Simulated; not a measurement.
# C3H8OSi: a spread of methods and bases, part 2 of 2

Gaussian basis; the settings change from run to run. Earlier steps stand in the parts before.

### Step 7. PBEsol/STO-3G

Options: multiplicity 3, restricted open-shell orbitals.

Contents of in.yaml:

```yaml
crystal:
  periodic: [false, false, false]
  atoms:
    - {symbol: C, position_ang: [-1.840162, 1.478095, 0.044917]}
    - {symbol: C, position_ang: [-1.740342, 0.188344, 0.348405]}
    - {symbol: O, position_ang: [-0.643983, -0.593086, 0.296039]}
    - {symbol: C, position_ang: [0.557737, 0.021603, -0.133209]}
    - {symbol: Si, position_ang: [1.931990, -1.273006, -0.114738]}
    - {symbol: H, position_ang: [-2.802510, 1.960415, 0.142619]}
    - {symbol: H, position_ang: [-1.007803, 2.077529, -0.296710]}
    - {symbol: H, position_ang: [-2.592831, -0.389611, 0.689148]}
    - {symbol: H, position_ang: [0.435724, 0.435317, -1.143605]}
    - {symbol: H, position_ang: [0.814676, 0.860870, 0.527547]}
    - {symbol: H, position_ang: [3.184483, -0.611118, -0.567895]}
    - {symbol: H, position_ang: [1.601237, -2.388220, -1.037192]}
    - {symbol: H, position_ang: [2.122284, -1.801833, 1.259373]}
basis:
  gaussian: {orbitals: STO-3G}
magnetization: {spin_polarized: false, initial_magnetization: 2}
hamiltonian: {xc: {name: PBEsol}}
output: {forces: true}
```

Command:

```bash
> dft run in.yaml --threads 4 --pin off --events-out ev --progress --plain --max-ram 10444MiB
```

Standard output (excerpt; [...] marks lines left out):

```text
Functional definition: PBEsol
  name "PBEsol"
  cite "Perdew et al., Phys. Rev. Lett. 100, 136406 (2008) doi:10.1103/PhysRevLett.100.136406"
  cite "Perdew, Burke & Ernzerhof, Phys. Rev. Lett. 77, 3865 (1996) doi:10.1103/PhysRevLett.77.3865"
  parent pbesol
[...]
491 factors; integrals over basis functions are off by at most 4.1e-5 eV
[...]
mean field -12954.98118863 eV, -476.0867774807 hartree, gradient 1.6e-5 eV, S^2 2.000000; 0 other end points of the search recorded, 0 dependent functions left out
[...]
reference -12954.98121454 eV, -476.0867784328 hartree; 25, 23 occupied and 12, 14 virtual orbitals, 491 factors
Total energy: -12954.98121454 eV, -476.0867784328 hartree
Atom 0 at    -1.840162     1.478095     0.044917 Å, force    -0.735548    10.918176    -2.593762 eV/Å
Atom 1 at    -1.740342     0.188344     0.348405 Å, force    -1.974768    -9.324440     2.808597 eV/Å
[...]
Atom 3 at     0.557737     0.021603    -0.133209 Å, force     1.805735     0.425178    -0.513307 eV/Å
Atom 4 at     1.931990    -1.273006    -0.114738 Å, force     0.895940    -0.629150    -0.042796 eV/Å
Atom 5 at    -2.802510     1.960415     0.142619 Å, force    -0.411726     0.428407    -0.014231 eV/Å
Atom 6 at    -1.007803     2.077529    -0.296710 Å, force     0.326047     0.404950    -0.177314 eV/Å
Atom 7 at    -2.592831    -0.389611     0.689148 Å, force    -0.374506    -0.321688     0.166654 eV/Å
Atom 8 at     0.435724     0.435317    -1.143605 Å, force     0.032019     0.301679    -0.620816 eV/Å
Atom 9 at     0.814676     0.860870     0.527547 Å, force     0.251045     0.546126     0.338219 eV/Å
Atom 10 at     3.184483    -0.611118    -0.567895 Å, force    -0.666552    -0.353517     0.241470 eV/Å
Atom 11 at     1.601237    -2.388220    -1.037192 Å, force     0.137926     0.582756     0.459983 eV/Å
Atom 12 at     2.122284    -1.801833     1.259373 Å, force    -0.122035     0.289905    -0.686744 eV/Å
Dipole moment:     0.366259     0.025467    -0.089750 e Å
```

It took 0.96 s on 4 threads of Arm Neoverse V2, shared host.

Largest force 11.246 eV/Å, dipole 1.82 D.

### Step 8. B2PLYP/def2-SVPD

Set apart from the defaults: the search for lower states set to off.

in.yaml, as its differences from that of step 7:

```diff
@@ -17,5 +17,5 @@
 basis:
-  gaussian: {orbitals: STO-3G}
-magnetization: {spin_polarized: false, initial_magnetization: 2}
-hamiltonian: {xc: {name: PBEsol}}
+  gaussian: {orbitals: def2-SVPD}
+hamiltonian: {xc: {name: B2PLYP}}
+scf: {lower_state_search: off}
 output: {forces: true}
```

The command is unchanged.

Standard output (excerpt; [...] marks lines left out):

```text
Functional definition: B2PLYP
  name "B2PLYP"
  cite "Grimme, J. Chem. Phys. 124, 034108 (2006) doi:10.1063/1.2148954"
  cite "Becke, Phys. Rev. A 38, 3098 (1988) doi:10.1103/PhysRevA.38.3098"
  cite "Lee, Yang & Parr, Phys. Rev. B 37, 785 (1988) doi:10.1103/PhysRevB.37.785"
[...]
1690 factors; integrals over basis functions are off by at most 1.0e-3 eV
[...]
mean field -13143.35248917 eV, -483.0092950926 hartree, gradient 5.8e-6 eV, S^2 0.000000; 0 other end points of the search recorded, 0 dependent functions left out
9 core orbitals not correlated: weight in the atoms' cores, before any rotation towards them, 1.000 or more for the frozen orbitals, at most 0.000 for the correlated occupied ones
reference -13143.35268477 eV, -483.0093022808 hartree; 15, 15 occupied and 147, 147 virtual orbitals, 1690 factors
second order -24.37060064 eV of doubles, -0.00000000 eV of singles
[...]
Atom 4 at     1.931990    -1.273006    -0.114738 Å, force     0.208299    -0.192201     0.001801 eV/Å
Atom 5 at    -2.802510     1.960415     0.142619 Å, force    -0.198324     0.091028     0.021963 eV/Å
Atom 6 at    -1.007803     2.077529    -0.296710 Å, force     0.153774     0.140614    -0.070853 eV/Å
Atom 7 at    -2.592831    -0.389611     0.689148 Å, force    -0.182586    -0.072026     0.059778 eV/Å
Atom 8 at     0.435724     0.435317    -1.143605 Å, force    -0.041112     0.070653    -0.168876 eV/Å
Atom 9 at     0.814676     0.860870     0.527547 Å, force     0.025353     0.143071     0.117483 eV/Å
Atom 10 at     3.184483    -0.611118    -0.567895 Å, force     0.007180     0.000375    -0.001768 eV/Å
Atom 11 at     1.601237    -2.388220    -1.037192 Å, force    -0.004091     0.004602     0.000475 eV/Å
Atom 12 at     2.122284    -1.801833     1.259373 Å, force    -0.004310     0.004150    -0.001038 eV/Å
Dipole moment:     0.069773     0.156007    -0.055431 e Å
Checks for a lower state left out: starts, cluster_reference, orbital_swaps, neighbouring_geometries, increment
```

Run time: 14 s. Hardware: 4 threads of Arm Neoverse V2, shared host; peak memory 0.62 GiB.

Largest force 0.643 eV/Å, dipole 0.86 D.

### Step 9. LC-wPBE/pcseg-2

Options: multiplicity 3, coordinates scaled by 1.25.

Contents of in.yaml:

```yaml
crystal:
  periodic: [false, false, false]
  atoms:
    - {symbol: C, position_ang: [-2.300202, 1.847619, 0.056147]}
    - {symbol: C, position_ang: [-2.175428, 0.235430, 0.435506]}
    - {symbol: O, position_ang: [-0.804978, -0.741358, 0.370049]}
    - {symbol: C, position_ang: [0.697171, 0.027004, -0.166511]}
    - {symbol: Si, position_ang: [2.414987, -1.591257, -0.143422]}
    - {symbol: H, position_ang: [-3.503138, 2.450519, 0.178274]}
    - {symbol: H, position_ang: [-1.259754, 2.596912, -0.370888]}
    - {symbol: H, position_ang: [-3.241038, -0.487013, 0.861435]}
    - {symbol: H, position_ang: [0.544655, 0.544147, -1.429507]}
    - {symbol: H, position_ang: [1.018344, 1.076087, 0.659433]}
    - {symbol: H, position_ang: [3.980603, -0.763897, -0.709869]}
    - {symbol: H, position_ang: [2.001546, -2.985275, -1.296490]}
    - {symbol: H, position_ang: [2.652855, -2.252291, 1.574217]}
basis:
  gaussian: {orbitals: pcseg-2}
magnetization: {spin_polarized: true, initial_magnetization: 2}
hamiltonian: {xc: {name: LC-wPBE}}
```

Launched as before.

Standard output (excerpt; [...] marks lines left out):

```text
Functional definition: LC-wPBE
  name "LC-wPBE"
  cite "Vydrov & Scuseria, J. Chem. Phys. 125, 234109 (2006) doi:10.1063/1.2409292"
  cite "Heyd & Scuseria, J. Chem. Phys. 120, 7274 (2004) doi:10.1063/1.1668634"
  cite "Ernzerhof & Perdew, J. Chem. Phys. 109, 3313 (1998) doi:10.1063/1.476928"
  cite "Perdew, Burke & Ernzerhof, Phys. Rev. Lett. 77, 3865 (1996) doi:10.1103/PhysRevLett.77.3865"
  parent pbe
[...]
1308 factors; their error is unknown
454 factors; integrals over basis functions are off by at most 7.5e-5 eV
[...]
mean field -13146.98817052 eV, -483.1429039180 hartree, gradient 1.5e-5 eV, S^2 2.020939; 0 other end points of the search recorded, 0 dependent functions left out
reference -13146.98817054 eV, -483.1429039185 hartree; 25, 23 occupied and 241, 243 virtual orbitals, 1308 factors
Total energy: -13146.98817054 eV, -483.1429039185 hartree
```

It took 7 s on 4 threads of Arm Neoverse V2, shared host.

⟨S²⟩ 2.021.

### Step 10. PBE0/aug-cc-pVTZ

This run has finite nuclei.

Contents of in.yaml:

```yaml
crystal:
  periodic: [false, false, false]
  atoms:
    - {symbol: C, position_ang: [-1.840162, 1.478095, 0.044917]}
    - {symbol: C, position_ang: [-1.740342, 0.188344, 0.348405]}
    - {symbol: O, position_ang: [-0.643983, -0.593086, 0.296039]}
    - {symbol: C, position_ang: [0.557737, 0.021603, -0.133209]}
    - {symbol: Si, position_ang: [1.931990, -1.273006, -0.114738]}
    - {symbol: H, position_ang: [-2.802510, 1.960415, 0.142619]}
    - {symbol: H, position_ang: [-1.007803, 2.077529, -0.296710]}
    - {symbol: H, position_ang: [-2.592831, -0.389611, 0.689148]}
    - {symbol: H, position_ang: [0.435724, 0.435317, -1.143605]}
    - {symbol: H, position_ang: [0.814676, 0.860870, 0.527547]}
    - {symbol: H, position_ang: [3.184483, -0.611118, -0.567895]}
    - {symbol: H, position_ang: [1.601237, -2.388220, -1.037192]}
    - {symbol: H, position_ang: [2.122284, -1.801833, 1.259373]}
basis:
  gaussian: {orbitals: aug-cc-pVTZ, nuclear_model: gaussian}
hamiltonian: {xc: {name: PBE0}}
output: {forces: true}
```

The command is unchanged.

Standard output (excerpt; [...] marks lines left out):

```text
Functional definition: PBE0
  name "PBE0"
  cite "Adamo & Barone, J. Chem. Phys. 110, 6158 (1999) doi:10.1063/1.478522"
  cite "Perdew, Burke & Ernzerhof, Phys. Rev. Lett. 77, 3865 (1996) doi:10.1103/PhysRevLett.77.3865"
  parent pbe
[...]
1676 factors; their error is unknown
[...]
mean field -13157.56714789 eV, -483.5316741657 hartree, gradient 1.6e-5 eV, S^2 0.000000; 0 other end points of the search recorded, 0 dependent functions left out
[...]
reference -13157.56720473 eV, -483.5316762546 hartree; 24, 24 occupied and 394, 394 virtual orbitals, 1676 factors
Total energy: -13157.56720473 eV, -483.5316762546 hartree
Atom 0 at    -1.840162     1.478095     0.044917 Å, force    -0.003846     0.043702    -0.010219 eV/Å
Atom 1 at    -1.740342     0.188344     0.348405 Å, force    -0.065852    -0.003914     0.016125 eV/Å
[...]
Atom 3 at     0.557737     0.021603    -0.133209 Å, force    -0.027221     0.094333    -0.016378 eV/Å
Atom 4 at     1.931990    -1.273006    -0.114738 Å, force     0.039804    -0.029168    -0.001539 eV/Å
Atom 5 at    -2.802510     1.960415     0.142619 Å, force     0.016292    -0.015337    -0.000091 eV/Å
Atom 6 at    -1.007803     2.077529    -0.296710 Å, force    -0.015887    -0.011719     0.006416 eV/Å
Atom 7 at    -2.592831    -0.389611     0.689148 Å, force     0.020680     0.016201    -0.008902 eV/Å
Atom 8 at     0.435724     0.435317    -1.143605 Å, force    -0.002514    -0.009428     0.030124 eV/Å
Atom 9 at     0.814676     0.860870     0.527547 Å, force    -0.012382    -0.022222    -0.019125 eV/Å
Atom 10 at     3.184483    -0.611118    -0.567895 Å, force     0.042970     0.017022    -0.014138 eV/Å
Atom 11 at     1.601237    -2.388220    -1.037192 Å, force    -0.005355    -0.038421    -0.028337 eV/Å
Atom 12 at     2.122284    -1.801833     1.259373 Å, force     0.010719    -0.020567     0.041935 eV/Å
Dipole moment:     0.065956     0.143089    -0.051314 e Å
```

Wall time 12 s (4 threads of Arm Neoverse V2, shared host); peak memory 2 GiB.

Largest force 0.100 eV/Å, dipole 0.80 D.

### Step 11. The runs in one table

```tsv
level	charge	multiplicity	geometry	functions	energy (eV)	time
wB97M-V/def2-SVPD	0	1	scaled	171	-13160.640	8 s
HSE06/STO-3G	0	1	shaken	37	-12989.948	0.65 s
PBE0-DH/ANO-RCC-VTZP	0	1	relaxed	266	-13176.684	89 s
PBE0-DH/cc-pVTZ	0	1	relaxed	266	-13157.128	9.5 s
PBE0/def2-SVPD	0	1	relaxed	171	-13166.774	1.8 s
PBEsol/STO-3G	0	3	relaxed	37	-12954.981	0.96 s
B2PLYP/def2-SVPD	0	1	relaxed	171	-13149.933	14 s
LC-wPBE/pcseg-2	0	3	scaled	266	-13146.988	7 s
PBE0/aug-cc-pVTZ	0	1	relaxed	418	-13157.567	12 s
```

### Step 12. Summary of results

This closing draws on all 2 parts.

```
                                         quantity                       value
                                             runs                           9
                                         quickest        HSE06/STO-3G, 0.65 s
                                          slowest  PBE0-DH/ANO-RCC-VTZP, 89 s
spread of total energies, same state and geometry                     26.8 eV
                  dipole, same state and geometry              0.79 to 0.86 D
```

**Reading.** Run time spans a factor of 137, from HSE06/STO-3G to PBE0-DH/ANO-RCC-VTZP. The jobs differ in tasks and options as well as level. Some of these runs are scalar-relativistic and others not, which shifts the totals of all-electron atoms past neon by several eV an atom and more; core potentials, where a basis has them, take the core out of the total altogether. At the PBE0-D4/def2-TZVP geometry and in the same state, the sound runs without point charges leave forces up to 0.64 eV/Å (B2PLYP/def2-SVPD), against 14.1 eV/Å where the atoms were moved. At that geometry and state the dipole changes by 10 % between the lowest and highest value.
